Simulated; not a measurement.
# Am³⁸⁺ in [Kr] 4d10 4f10.5 5f0.5: an all-electron calculation

An exercise on one series of results from a longer session: the logs are not shown, and one member is left open.

Method: scalar-relativistic Kohn-Sham, PBE, spin-unpolarised, spherical densities, point nucleus. Code: a radial shooting solver on a logarithmic mesh, Libxc functionals.

## The system

```
element       : americium (Z = 95)
charge        : +38
electrons     : 57
configuration : [Kr] 4d10 4f10.5 5f0.5
```

Set-up of the first run:

The run's settings:

```text
Z 95
configuration [Kr] 4d10 4f10.5 5f0.5 5s0 5p0
relativity scalar-relativistic
functional pbe,pbe
spin unpolarised
nucleus point
c 137.035999084
```

Steps of the session up to this table: Self-consistent calculation.

One of the session's tables, all rows but one given; the rest of the session is left out.

Radial moments (bohr):

```
level      <r>  outermost maximum (interpolated)  90 % within  nodes
   1s  0.01298                           0.00764       0.0241      0
   2s  0.05450                            0.0459       0.0853      1
   2p  0.05129                            0.0396       0.0840      0
   3s   0.1404                             0.130        0.206      2
   3p        ?                                 ?            ?      ?
   3d   0.1323                             0.109        0.204      0
   4s   0.2974                             0.286        0.424      3
   4p   0.3188                             0.306        0.458      2
   4d   0.3249                             0.306        0.476      1
   4f   0.3081                             0.259        0.466      0
   5s   0.5514                             0.551        0.767      4
   5p   0.5930                             0.596        0.827      3
   5f   0.6439                             0.643        0.924      1
```

Q: Estimate the row for 3p from the others.

**Answer.** <r>: 0.1454; outermost maximum (interpolated): 0.134; 90 % within: 0.217; nodes: 1. In the column «<r>» it lies between 3s (0.1404) and 4s (0.2974).

Caveats from the session: This is not the tabulated ground configuration, so its levels and sizes aren't those of the ground state, and no measured value stands beside it.

Cost: the run behind this took 0.18 s of wall time on one thread (processor not recorded).
